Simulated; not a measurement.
# BeB2 (P6/mmm): equation of state with a fit from a Python script

Where is the equilibrium volume of BeB2 (P6/mmm), and how stiff is it? Aim: an equation of state with a fit, for BeB2 (P6/mmm), run from a script.

Program: an electronic-structure code through its Python package. Level of theory: DFT PBEsol, plane waves, PAW. These are calculated values, not measurements.

### 1 The system

It takes space group P6/mmm (No. 191, hexagonal). Conventional cell: a = 2.930 Å, b = 2.930 Å, c = 2.877 Å, α = 90.00°, β = 90.00°, γ = 120.00°. Be (site symmetry 6/mmm) has 12 B at 2.22 Å in its first shell of neighbours. B (site symmetry -6m2) is surrounded by 3 B at 1.69 Å and 6 Be at 2.22 Å.

No structure file is read: the coordinates are typed or built in the script.

### 2 The script

Contents of eos.py:

```python
"""Energy against volume for BeB2, with a fit."""

import warnings

import dft as az
import numpy as np
from pymatgen.analysis.eos import EOS

FILLING = "fermi_dirac"
SIGMA = 0.1
XC = "pbesol"
CUTOFF = 500
KMESH = (11, 11, 10)

VECTORS = np.array([
    [2.92969, 0.0, 0.0],
    [-1.464845, 2.537186, 0.0],
    [0.0, 0.0, 2.877335],
])
SITES = [
    ("Be", (0.0, 0.0, 0.0)),
    ("B", (1 / 3, 2 / 3, 0.5)),
    ("B", (2 / 3, 1 / 3, 0.5)),
]


def build(cell):
    crystal = az.Crystal(lattice=az.Lattice.of(cell))
    for symbol, position in SITES:
        crystal = crystal.atom(symbol, position)
    return crystal


def main() -> None:
    warnings.simplefilter("ignore", az.DeckWarning)

    # uniform scaling of the cell
    volumes, energies, pressures = [], [], []
    for scale in np.linspace(0.9, 1.1, 9):
        cell = VECTORS * scale ** (1 / 3)
        model = build(cell).calculation()
        model = model.occupations(FILLING, width=SIGMA)
        model = model.functional(XC)
        model = model.basis(CUTOFF)
        model = model.kpoints(*KMESH)
        model = model.stress()
        rep = model.run(threads=1, pin="off").report
        volumes.append(abs(np.linalg.det(cell)) / len(SITES))
        energies.append(rep["free_energy_ev"] / len(SITES))
        pressures.append(np.trace(rep["stress_gpa"]) / 3)
        print(f"V = {volumes[-1]:8.4f} A^3/atom  F = {energies[-1]:.5f} eV/atom  P = {pressures[-1]:8.3f} GPa")

    for form in ["vinet", "birch_murnaghan", "murnaghan"]:
        fit = EOS(eos_name=form).fit(volumes, energies)
        print(f"{form:18s} V0 {fit.v0:8.4f} A^3/atom  B0 {fit.b0_GPa:7.1f} GPa  B1 {fit.b1:5.2f}")


if __name__ == "__main__":
    main()
```

### 3 Launch

Run with:

```sh
> python eos.py
```

Output:

```text
V =   6.4163 A^3/atom  F = -131.74730 eV/atom  P =   22.694 GPa
V =   6.5945 A^3/atom  F = -131.76838 eV/atom  P =   15.335 GPa
V =   6.7728 A^3/atom  F = -131.78172 eV/atom  P =    8.768 GPa
V =   6.9510 A^3/atom  F = -131.78815 eV/atom  P =    2.903 GPa
V =   7.1292 A^3/atom  F = -131.78840 eV/atom  P =   -2.341 GPa
V =   7.3075 A^3/atom  F = -131.78314 eV/atom  P =   -7.031 GPa
V =   7.4857 A^3/atom  F = -131.77294 eV/atom  P =  -11.229 GPa
V =   7.6639 A^3/atom  F = -131.75832 eV/atom  P =  -14.987 GPa
V =   7.8422 A^3/atom  F = -131.73974 eV/atom  P =  -18.353 GPa
vinet              V0   7.0472 A^3/atom  B0   206.4 GPa  B1  3.41
birch_murnaghan    V0   7.0472 A^3/atom  B0   206.3 GPa  B1  3.42
murnaghan          V0   7.0471 A^3/atom  B0   205.7 GPa  B1  3.44
```

Run time: 15 s. Hardware: 1 thread of Arm Neoverse V1, shared host; peak memory 0.45 GiB.

### 4 The runs side by side

The 9 runs, in the order started:

```
run  volume (Å³/atom)  energy from run 5 (meV/atom)  pressure (GPa)  SCF cycles  CPU time (s)
  1             6.416                         41.10           22.69           6           1.5
  2             6.595                         20.03           15.33           6           1.3
  3             6.773                          6.69            8.77           6           1.4
  4             6.951                          0.26            2.90           6           1.4
  5             7.129                          0.00           -2.34           6           1.4
  6             7.307                          5.26           -7.03           6           1.4
  7             7.486                         15.46          -11.23           6           1.4
  8             7.664                         30.08          -14.99           6           1.4
  9             7.842                         48.66          -18.35           6           1.4
```

Energies are free energies F = E - TS of the smeared occupations. 

### 5 Results

| quantity | value |
| --- | --- |
| runs compared | 9 |
| range of energy | 48.66 meV/atom |
| lowest point, volume (Å³/atom) | 7.129 |
| equilibrium volume (fit) | 7.05 Å³/atom |
| bulk modulus (fit) | 206 GPa |

What this shows: A third-order Birch-Murnaghan fit through the 9 points has its minimum at 7.05 Å³ an atom, 1.2 % below the typed cell, with a bulk modulus of 206 GPa and dB/dP = 3.4. From that minimum the energy rises by 41.7 meV an atom on the compressed side and 49.3 meV on the expanded side. Notes:
- Shape and fractional positions are held along the curve, so the bulk modulus is an upper value where they are free to relax.
- For a metal this k-point mesh is coarse: on a finer one energies can move by several to tens of meV an atom and pressures by half a GPa or more, differences at one mesh by less.
- Pressure is positive in compression.
- This cell is a computed structure, which may not be the phase found in nature.
